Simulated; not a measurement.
# BaTiO3 (R3m): energy and pressure against volume, part 3 of 4

Aim: energy and pressure of BaTiO3 (R3m) over a wide range of volumes, and a fit.

DFT PBE, scalar-relativistic, plane waves, PAW. The steps go on from the part before.

## 4. Volume × 0.92

input.yaml reads:

```yaml
crystal:
  lattice:
    - [2.7882748706, 1.6098112471, 2.2860035834]
    - [-2.7882748706, 1.6098112471, 2.2860035834]
    - [0.0, -3.2196224942, 2.2860035833]
  atoms:
    - { symbol: Ba, position: [-0.0024760847, -0.0024760847, -0.0024760847] }
    - { symbol: Ti, position: [0.4856808578, 0.4856808578, 0.4856808578] }
    - { symbol: O, position: [0.5097742106, 0.5097742106, 0.0164468057] }
    - { symbol: O, position: [0.0164468057, 0.5097742106, 0.5097742106] }
    - { symbol: O, position: [0.5097742106, 0.0164468057, 0.5097742106] }
basis:
  ecutwfc: 420
  ecutrho_ratio: 4
kpoints:
  mp_grid: { grid: [6, 6, 6] }
hamiltonian:
  xc: pbe
scf:
  occupations: { method: gaussian, width: 0.05 }
output:
  forces: true
  stress: true
  eigenvalues: true
relax:
  f_tol: 0.01
  max_steps: 40
  cell: { stress_tol: 0.1, fix: [volume] }
```

Launch:

```console
$ dft run input.yaml --threads 2 --pin off --max-ram 5120MiB --backend cpu --events-out ev --progress --plain --runs-dir out
```

The program printed:

```text
Warning: RAYON_NUM_THREADS=2 ignored (pool sized by the plan → 2); use --threads N
Engine: dft, x86_64-unknown-linux-gnu
Pseudopotentials: kind: paw
Pseudopotential: Ba, paw, valence charge 10, recommended cutoff 420 eV (normal), Ba.paw
Pseudopotential: Ti, paw, valence charge 12, recommended cutoff 420 eV (normal), Ti.paw
Pseudopotential: O, paw, valence charge 6, recommended cutoff 420 eV (normal), O.paw
Functional definition: PBE
  parameter kappa = 0.804
  parameter beta = 0.06672455060314922
  exchange = pbe_x(kappa = kappa, mu = beta*pi^2/3)
  correlation = pbe_c(beta = beta)
Crystal: 5 atoms, lattice volume = 61.566 Å³
Basis set: ecut = 420 eV, 1213 PW (Γ), exchange–correlation on 54×54×54 points (8 copies of the dense FFT grid, shifted against one another)
Bands: 25, of which v1, the nominal top of the filled ones, is band 20 counted from 1 (19 counted from 0)
Symmetry: 6 space group operations
Space group: R3m (ITA 160), of the structure as read, at distance tolerance 3.9e-5 Å
k-points: 32 of 216 (time reversal used)
Non-local potential: Ba, projectors of the file, l = 0: 3, l = 1: 2, l = 2: 2, l = 3: 2
Non-local potential: Ti, projectors of the file, l = 0: 3, l = 1: 2, l = 2: 3, l = 3: 1
Non-local potential: O, projectors of the file, l = 0: 2, l = 1: 2, l = 2: 1
PAW form: soft (Blöchl's): semilocal exchange-correlation on the pseudo side does not see the compensation charge
PAW one-centre angular grid: Ba, 194 points (default); XC on 64 Gauss nodes
PAW one-centre angular grid: Ti, 590 points (default); XC on 64 Gauss nodes
PAW one-centre angular grid: O, 110 points (default); XC on 64 Gauss nodes
Initial density: superposition of atomic densities (neutral atoms: chi_scale 0, normalization atom), corrected by the library's trained network
Initial wavefunctions: pseudopotential atomic-orbital guess
Functional: x = pbe(κ = 0.804, μ = 0.2195149727645171), c = pbe(β = 0.06672455060314922)
SCF iter   1: F=—  HF=-10159.455556 eV  |F-HF|=—  |Δ(HF+E_count)|=         —  Δρ=1.62e-3  dr2=9.71e-4  ethr=1.77e-3  ⟨swp⟩=6.3  Hψ=4012  notcnv=0
preconditioner: auto → Resta (q_TF=auto, 2.539 Å⁻¹)  ε∞=5.7  [insulator: Δε(μ)=2.475 eV  Ē_g=12.382 eV  σ=0.050 eV  W_gap=1.00  n_scr=18 (ndim 8)  ℏωp=26.8 eV  f_vac=0.000  D(μ)=0.00/eV (n_scr^D=0)  ε∞_Penn≈5.7]
SCF iter   2: F=—  HF=-10159.455854 eV  |F-HF|=—  |Δ(HF+E_count)|=   2.99e-4  Δρ=8.29e-4  dr2=2.83e-4  ethr=2.43e-6  ⟨swp⟩=2.2  Hψ=1627  notcnv=0
SCF iter   3: F=—  HF=-10159.456002 eV  |F-HF|=—  |Δ(HF+E_count)|=   1.47e-4  Δρ=1.22e-4  dr2=1.64e-5  ethr=7.08e-7  ⟨swp⟩=2.8  Hψ=1165  notcnv=0  defer=3
SCF iter   4: F=—  HF=-10159.455489 eV  |F-HF|=—  |Δ(HF+E_count)|=   5.13e-4  Δρ=5.94e-5  dr2=2.74e-6  ethr=4.11e-8  ⟨swp⟩=2.1  Hψ=1408  notcnv=0  defer=3
SCF iter   5: F=—  HF=-10159.455489 eV  |F-HF|=—  |Δ(HF+E_count)|=   9.07e-8  Δρ=2.25e-5  dr2=1.72e-7  ethr=6.84e-9  ⟨swp⟩=2.5  Hψ=1368  notcnv=0  defer=3
SCF iter   6: F=-10159.455489 eV  HF=-10159.455489 eV  |F-HF|=7.86e-10  |Δ(HF+E_count)|=   5.66e-8  Δρ=4.39e-6  dr2=7.10e-9  ethr=2.50e-10  ⟨swp⟩=8.4  Hψ=3643  notcnv=0
SCF 1 converged in 6 iterations: F = -10159.455489 eV  dr2 = 7.10e-9
relax step   1: F+E_penalty+E_count = -10159.45548915 eV  Δ(F+E_penalty+E_count) = +0.000e0 eV  max|allowed force component| = 4.163e-1 eV/Å  Δτ_max = 0.0000 Å  P = +12.765 GPa  Ω = 61.566 Å³  fix = [volume]  reactions: volume +12.765 GPa  (6 SCF iters, dr2 threshold 1.00e-7 eV, accepted)
[... 12 lines left out ...]
relax step   2: F+E_penalty+E_count = -10159.45898603 eV  Δ(F+E_penalty+E_count) = -3.497e-3 eV  max|allowed force component| = 4.662e-1 eV/Å  Δτ_max = 0.0169 Å  P = +12.346 GPa  Ω = 61.566 Å³  energy of the carried Pulay correction = +1.300e-15 eV  fix = [volume]  reactions: volume +12.346 GPa  (6 SCF iters, dr2 threshold 5.00e-7 eV, accepted)
[... 22 lines left out ...]
relax step   4: F+E_penalty+E_count = -10159.46978366 eV  Δ(F+E_penalty+E_count) = -6.165e-3 eV  max|allowed force component| = 1.326e-1 eV/Å  Δτ_max = 0.0205 Å  P = +11.338 GPa  Ω = 61.566 Å³  energy of the carried Pulay correction = -1.084e-16 eV  fix = [volume]  reactions: volume +11.338 GPa  (6 SCF iters, dr2 threshold 5.00e-7 eV, accepted)
[... 23 lines left out ...]
relax step   6: F+E_penalty+E_count = -10159.47301141 eV  Δ(F+E_penalty+E_count) = -6.834e-5 eV  max|allowed force component| = 8.706e-3 eV/Å  Δτ_max = 0.0009 Å  P = +10.714 GPa  Ω = 61.566 Å³  energy of the carried Pulay correction = -1.806e-16 eV  fix = [volume]  reactions: volume +10.714 GPa  (6 SCF iters, dr2 threshold 1.93e-7 eV, accepted)
[... 23 lines left out ...]
relax step   8: F+E_penalty+E_count = -10159.47307110 eV  Δ(F+E_penalty+E_count) = -9.231e-6 eV  max|allowed force component| = 5.787e-4 eV/Å  Δτ_max = 0.0000 Å  P = +10.700 GPa  Ω = 61.566 Å³  fix = [volume]  reactions: volume +10.700 GPa  stress off target by 1.76e-2 GPa on what of the cell is left free  SCF on the basis re-selected at this cell (its energy is not comparable with the rows above)  (6 SCF iters)
[... 1 line left out ...]
SCF converged after 6 iterations
Free energy (F): -10159.473071 eV
Harris-Foulkes:  -10159.473071 eV  (|F-HF|=7.28e-12)
Internal energy: -10159.473071 eV  (E = F + TS)
E sigma→0 (E₀):  -10159.473071 eV
Fermi energy:    11.927273 eV
--- Per-component energies (eV) ---
  E_band       = -115.618162
  E_kinetic    = 975.435723
  E_local      = -2050.850083  (includes V_loc(G=0)·N_el)
  E_nonlocal   = 203.973521
  E_hartree    = 806.927104
  E_xc         = -492.946692
  E_vxc        = -548.165743  (∫ρ·V_xc dr)
  E_paw        = -6745.286544  (= ΣΔE_a)
  E_vpaw       = -309.873108  (= ΣTr[D̂ρ^β])
  E_aug_tail   = 0.007363  (compensation charges beyond the density's cutoff)
  E_ewald      = -2856.733463
  E_smearing   = -0.000000  (= −TS)
  E_closure    = 0.000000  (closes the sum)
  Σ components = -10159.473071   (vs F -10159.473071, Δ=0.00e0)
--- Forces (eV/Å), atoms counted from 1 ---
  atom   1  Ba    -0.00000000    -0.00000000     0.00047203
  atom   2  Ti    -0.00000000     0.00000000    -0.00032089
  atom   3  O     -0.00000000    -0.00057870    -0.00004814
  atom   4  O      0.00050117     0.00028935    -0.00004814
  atom   5  O     -0.00050117     0.00028935    -0.00004814
  max |Σ_I F_I| component: 6.72e-6 eV/Å
--- Stress (GPa, compression-positive) ---
       10.708693      -0.000000       0.000000
       -0.000000      10.708693       0.000000
        0.000000       0.000000      10.682291
  P = ⅓ Tr σ = 10.6999 GPa (106.999 kbar)
--- Band table (eV; the first three rows and the last of 32) ---
  k-point 0: bands = ["-45.3810", "-21.6450", "-21.6450", "-21.6419", "-13.6527", "-6.0314", "-5.3826", "-5.3826", "1.1421", "1.1421", "1.1426", "8.6665", "8.6675", "8.6675", "9.6164", "9.6164", "9.6988", "10.6480", "10.7153", "10.7153", "12.9861", "12.9861", "13.0641", "15.3241", "15.3241"]
  k-point 1: bands = ["-45.3807", "-21.6602", "-21.6443", "-21.6421", "-13.6154", "-6.0683", "-5.3734", "-5.3428", "1.1892", "1.1900", "1.2684", "8.1881", "8.5708", "8.5764", "9.3303", "9.3520", "9.5013", "10.1099", "10.5415", "10.5474", "13.0382", "13.4661", "13.4861", "15.3254", "16.0188"]
  k-point 2: bands = ["-45.3802", "-21.6921", "-21.6430", "-21.6408", "-13.5389", "-6.2390", "-5.3548", "-5.1420", "1.2875", "1.2897", "1.5170", "7.2752", "8.2713", "8.2815", "8.9838", "9.0283", "9.1661", "9.3504", "10.2347", "10.2795", "13.1057", "14.3013", "14.3429", "15.3232", "16.9649"]
  k-point 31: bands = ["-45.3777", "-21.7011", "-21.7011", "-21.6979", "-13.3254", "-5.0968", "-5.0913", "-5.0913", "0.3190", "0.3190", "0.3238", "6.3892", "6.9995", "6.9995", "8.5765", "8.5765", "8.5942", "10.8631", "10.8631", "10.8692", "15.3860", "15.4398", "15.4398", "17.8596", "17.8596"]
--- Relaxed structure (7 steps of the walk, 7 accepted, 1 SCFs on fresh bases) ---
  F+E_penalty+E_count = -10159.47307110 eV   max|allowed force component| = 5.787e-4 eV/Å   (the final SCF, on the basis selected at the relaxed cell)
  cell:  # Å, volume = 61.5657 Å³
    - [2.790913951866672, 1.6113349213716825, 2.2816823488369953]
    - [-2.790913951866672, 1.6113349213716825, 2.2816823488369953]
    - [7.999674768888135e-20, -3.2226698428142333, 2.281682348786948]
  atoms:
    - { symbol: Ba, position: [0.0004513411885594893, 0.00045134118855948965, 0.00045134118855948895] }
    - { symbol: Ti, position: [0.4928623845440307, 0.4928623845440307, 0.49286238454403064] }
    - { symbol: O, position: [0.5077135367896108, 0.5077135367896108, 0.010459200688188175] }
    - { symbol: O, position: [0.010459200688188008, 0.5077135367896108, 0.5077135367896107] }
    - { symbol: O, position: [0.5077135367896108, 0.010459200688188008, 0.5077135367896107] }
```

It took 26 s on 2 threads of Intel Xeon Platinum 8488C (Sapphire Rapids), shared host; peak memory 0.47 GiB.

The steps of the relaxation:

```tsv
step	energy from step 1 (meV/atom)	largest force component (eV/Å)	pressure (GPa)	volume (Å³/atom)
1	0.0	0.416	12.77	12.313
2	-0.7	0.466	12.35	12.313
3	-1.6	0.352	12.01	12.313
4	-2.9	0.133	11.34	12.313
5	-3.5	0.015	10.73	12.313
6	-3.5	0.009	10.71	12.313
7	-3.5	0.001	10.70	12.313
8	-3.5	0.001	10.70	12.313
```

Step 1 is the start. Step 8 repeats the geometry before it on a plane-wave basis chosen anew for the final cell, which leaves the energy as it was. The run keeps the 6 symmetry operations that it found, so it can't reach a distortion that breaks them.

Read off: volume 12.313 Å³/atom, pressure 10.70 GPa, gap on the mesh 2.12 eV.

## 5. Volume × 0.88

input.yaml reads:

```yaml
crystal:
  lattice:
    - [2.7498651368, 1.5876353769, 2.2481233218]
    - [-2.7498651368, 1.5876353769, 2.2481233218]
    - [0.0, -3.1752707539, 2.2481233217]
  atoms:
    - { symbol: Ba, position: [0.0004513412, 0.0004513412, 0.0004513412] }
    - { symbol: Ti, position: [0.4928623845, 0.4928623845, 0.4928623845] }
    - { symbol: O, position: [0.5077135368, 0.5077135368, 0.0104592007] }
    - { symbol: O, position: [0.0104592007, 0.5077135368, 0.5077135368] }
    - { symbol: O, position: [0.5077135368, 0.0104592007, 0.5077135368] }
basis:
  ecutwfc: 420
  ecutrho_ratio: 4
kpoints:
  mp_grid: { grid: [6, 6, 6] }
hamiltonian:
  xc: pbe
scf:
  occupations: { method: gaussian, width: 0.05 }
output:
  forces: true
  stress: true
  eigenvalues: true
relax:
  f_tol: 0.01
  max_steps: 40
  cell: { stress_tol: 0.1, fix: [volume] }
```

Launch:

```console
$ dft run input.yaml --threads 2 --pin off --max-ram 5120MiB --backend cpu --events-out ev --progress --plain --runs-dir out
```

The program printed:

```text
Warning: RAYON_NUM_THREADS=2 ignored (pool sized by the plan → 2); use --threads N
[... 10 set-up lines as earlier in the session ...]
Crystal: 5 atoms, lattice volume = 58.889 Å³
Basis set: ecut = 420 eV, 1189 PW (Γ), exchange–correlation on 54×54×54 points (8 copies of the dense FFT grid, shifted against one another)
Bands: 25, of which v1, the nominal top of the filled ones, is band 20 counted from 1 (19 counted from 0)
[... 2 set-up lines as earlier in the session ...]
k-points: 32 of 216 (time reversal used)
[... 10 set-up lines as earlier in the session ...]
SCF iter   1: F=—  HF=-10159.212906 eV  |F-HF|=—  |Δ(HF+E_count)|=         —  Δρ=1.80e-3  dr2=1.09e-3  ethr=1.77e-3  ⟨swp⟩=6.3  Hψ=4016  notcnv=0
preconditioner: auto → Resta (q_TF=auto, 2.558 Å⁻¹)  ε∞=5.8  [insulator: Δε(μ)=2.206 eV  Ē_g=12.508 eV  σ=0.050 eV  W_gap=1.00  n_scr=18 (ndim 8)  ℏωp=27.4 eV  f_vac=0.000  D(μ)=0.00/eV (n_scr^D=0)  ε∞_Penn≈5.8]
SCF iter   2: F=—  HF=-10159.213050 eV  |F-HF|=—  |Δ(HF+E_count)|=   1.43e-4  Δρ=8.97e-4  dr2=3.09e-4  ethr=2.72e-6  ⟨swp⟩=2.1  Hψ=1686  notcnv=0
SCF iter   3: F=—  HF=-10159.213144 eV  |F-HF|=—  |Δ(HF+E_count)|=   9.39e-5  Δρ=1.61e-4  dr2=2.83e-5  ethr=7.71e-7  ⟨swp⟩=2.9  Hψ=1317  notcnv=0  defer=3
SCF iter   4: F=—  HF=-10159.212580 eV  |F-HF|=—  |Δ(HF+E_count)|=   5.64e-4  Δρ=6.52e-5  dr2=2.59e-6  ethr=7.08e-8  ⟨swp⟩=2.1  Hψ=1397  notcnv=0  defer=3
SCF iter   5: F=—  HF=-10159.212580 eV  |F-HF|=—  |Δ(HF+E_count)|=   7.45e-8  Δρ=2.14e-5  dr2=1.73e-7  ethr=6.47e-9  ⟨swp⟩=2.6  Hψ=1410  notcnv=0  defer=3
SCF iter   6: F=-10159.212580 eV  HF=-10159.212580 eV  |F-HF|=7.13e-10  |Δ(HF+E_count)|=   1.24e-8  Δρ=4.02e-6  dr2=4.99e-9  ethr=2.50e-10  ⟨swp⟩=8.8  Hψ=3558  notcnv=0
SCF 1 converged in 6 iterations: F = -10159.212580 eV  dr2 = 4.99e-9
relax step   1: F+E_penalty+E_count = -10159.21258007 eV  Δ(F+E_penalty+E_count) = +0.000e0 eV  max|allowed force component| = 2.532e-1 eV/Å  Δτ_max = 0.0000 Å  P = +20.839 GPa  Ω = 58.889 Å³  fix = [volume]  reactions: volume +20.839 GPa  (6 SCF iters, dr2 threshold 1.00e-7 eV, accepted)
[... 13 lines left out ...]
relax step   2: F+E_penalty+E_count = -10159.21395440 eV  Δ(F+E_penalty+E_count) = -1.374e-3 eV  max|allowed force component| = 2.926e-1 eV/Å  Δτ_max = 0.0096 Å  P = +20.673 GPa  Ω = 58.889 Å³  energy of the carried Pulay correction = +7.326e-17 eV  fix = [volume]  reactions: volume +20.673 GPa  (6 SCF iters, dr2 threshold 5.00e-7 eV, accepted)
[... 22 lines left out ...]
relax step   4: F+E_penalty+E_count = -10159.21875815 eV  Δ(F+E_penalty+E_count) = -2.985e-3 eV  max|allowed force component| = 1.224e-1 eV/Å  Δτ_max = 0.0138 Å  P = +20.263 GPa  Ω = 58.889 Å³  energy of the carried Pulay correction = +1.685e-15 eV  fix = [volume]  reactions: volume +20.263 GPa  (6 SCF iters, dr2 threshold 5.00e-7 eV, accepted)
[... 22 lines left out ...]
relax step   6: F+E_penalty+E_count = -10159.22405247 eV  Δ(F+E_penalty+E_count) = -5.536e-5 eV  max|allowed force component| = 8.009e-4 eV/Å  Δτ_max = 0.0050 Å  P = +19.814 GPa  Ω = 58.889 Å³  energy of the carried Pulay correction = +1.238e-14 eV  fix = [volume]  reactions: volume +19.814 GPa  (6 SCF iters, dr2 threshold 7.39e-8 eV, accepted)
[... 9 lines left out ...]
relax step   7: F+E_penalty+E_count = -10159.22409551 eV  Δ(F+E_penalty+E_count) = -4.304e-5 eV  max|allowed force component| = 8.007e-4 eV/Å  Δτ_max = 0.0000 Å  P = +19.816 GPa  Ω = 58.889 Å³  fix = [volume]  reactions: volume +19.816 GPa  stress off target by 8.41e-3 GPa on what of the cell is left free  SCF on the basis re-selected at this cell (its energy is not comparable with the rows above)  (6 SCF iters)
[... 1 line left out ...]
SCF converged after 6 iterations
Free energy (F): -10159.224096 eV
Harris-Foulkes:  -10159.224096 eV  (|F-HF|=4.73e-11)
Internal energy: -10159.224096 eV  (E = F + TS)
E sigma→0 (E₀):  -10159.224096 eV
Fermi energy:    12.548690 eV
--- Per-component energies (eV) ---
  E_band       = -88.549255
  E_kinetic    = 980.518602
  E_local      = -1990.804273  (includes V_loc(G=0)·N_el)
  E_nonlocal   = 204.268314
  E_hartree    = 789.056941
  E_xc         = -494.343723
  E_vxc        = -550.087532  (∫ρ·V_xc dr)
  E_paw        = -6745.888074  (= ΣΔE_a)
  E_vpaw       = -310.565751  (= ΣTr[D̂ρ^β])
  E_aug_tail   = 0.007647  (compensation charges beyond the density's cutoff)
  E_ewald      = -2902.039529
  E_smearing   = -0.000000  (= −TS)
  E_closure    = 0.000000  (closes the sum)
  Σ components = -10159.224096   (vs F -10159.224096, Δ=0.00e0)
--- Forces (eV/Å), atoms counted from 1 ---
  atom   1  Ba    -0.00000000    -0.00000000     0.00008058
  atom   2  Ti    -0.00000000    -0.00000000     0.00066845
  atom   3  O     -0.00000000     0.00080070    -0.00024720
  atom   4  O     -0.00069343    -0.00040035    -0.00024720
  atom   5  O      0.00069343    -0.00040035    -0.00024720
  max |Σ_I F_I| component: 7.43e-6 eV/Å
--- Stress (GPa, compression-positive) ---
       19.811557       0.000000      -0.000000
       -0.000000      19.811557      -0.000000
       -0.000000      -0.000000      19.824167
  P = ⅓ Tr σ = 19.8158 GPa (198.158 kbar)
--- Band table (eV; the first three rows and the last of 32) ---
  k-point 0: bands = ["-44.6049", "-20.8856", "-20.8856", "-20.8856", "-12.8797", "-5.4464", "-4.8358", "-4.8358", "1.9040", "1.9042", "1.9042", "9.3783", "9.3783", "9.3786", "10.2953", "10.2955", "10.2955", "11.5523", "11.5523", "11.5525", "13.5433", "13.5434", "13.5434", "16.1383", "16.1383"]
  k-point 1: bands = ["-44.6046", "-20.9057", "-20.8847", "-20.8847", "-12.8324", "-5.5059", "-4.8253", "-4.7774", "1.9591", "1.9592", "2.0574", "8.8623", "9.2602", "9.2604", "10.0102", "10.0104", "10.0506", "10.8744", "11.3441", "11.3443", "13.5813", "14.1307", "14.1308", "16.1485", "16.8917"]
  k-point 2: bands = ["-44.6039", "-20.9455", "-20.8830", "-20.8830", "-12.7345", "-5.7375", "-4.8042", "-4.5165", "2.0749", "2.0750", "2.3600", "7.8543", "8.8848", "8.8849", "9.6255", "9.7288", "9.7290", "9.9469", "11.0347", "11.0350", "13.6597", "15.0957", "15.0958", "16.1564", "17.9729"]
  k-point 31: bands = ["-44.6008", "-20.9548", "-20.9548", "-20.9548", "-12.4714", "-4.4614", "-4.4614", "-4.4613", "0.9535", "0.9535", "0.9535", "6.9461", "7.4720", "7.4720", "9.3051", "9.3051", "9.3054", "11.5536", "11.5536", "11.5537", "16.3270", "16.3271", "16.3271", "18.8142", "18.8146"]
--- Relaxed structure (6 steps of the walk, 6 accepted, 1 SCFs on fresh bases) ---
  F+E_penalty+E_count = -10159.22409551 eV   max|allowed force component| = 8.007e-4 eV/Å   (the final SCF, on the basis selected at the relaxed cell)
  cell:  # Å, volume = 58.8889 Å³
    - [2.7510759195933407, 1.5883344226980807, 2.2461449030315483]
    - [-2.7510759195933407, 1.5883344226980807, 2.2461449030315483]
    - [-1.0343402796677944e-19, -3.1766688455168564, 2.2461449029462]
  atoms:
    - { symbol: Ba, position: [0.003813931920137928, 0.003813931920137928, 0.0038139319201379264] }
    - { symbol: Ti, position: [0.5037487372890408, 0.5037487372890408, 0.5037487372890407] }
    - { symbol: O, position: [0.5038724710250243, 0.5038724710250243, 0.00389238874077269] }
    - { symbol: O, position: [0.0038923887407727453, 0.5038724710250243, 0.5038724710250242] }
    - { symbol: O, position: [0.5038724710250243, 0.0038923887407727453, 0.5038724710250242] }
```

Run time: 21 s. Hardware: 2 threads of Intel Xeon Platinum 8488C (Sapphire Rapids), shared host; peak memory 0.48 GiB.

Step by step:

```tsv
step	energy from step 1 (meV/atom)	largest force component (eV/Å)	pressure (GPa)	volume (Å³/atom)
1	0.0	0.253	20.84	11.778
2	-0.3	0.293	20.67	11.778
3	-0.6	0.239	20.54	11.778
4	-1.2	0.122	20.26	11.778
5	-2.3	0.006	19.82	11.778
6	-2.3	0.001	19.81	11.778
7	-2.3	0.001	19.82	11.778
```

Step 1 is the start. Step 7 repeats the geometry before it on a plane-wave basis chosen anew for the final cell, which leaves the energy as it was.

Read off: volume 11.778 Å³/atom, pressure 19.82 GPa, mesh gap 1.99 eV.

(Continued in part 4 of 4.)
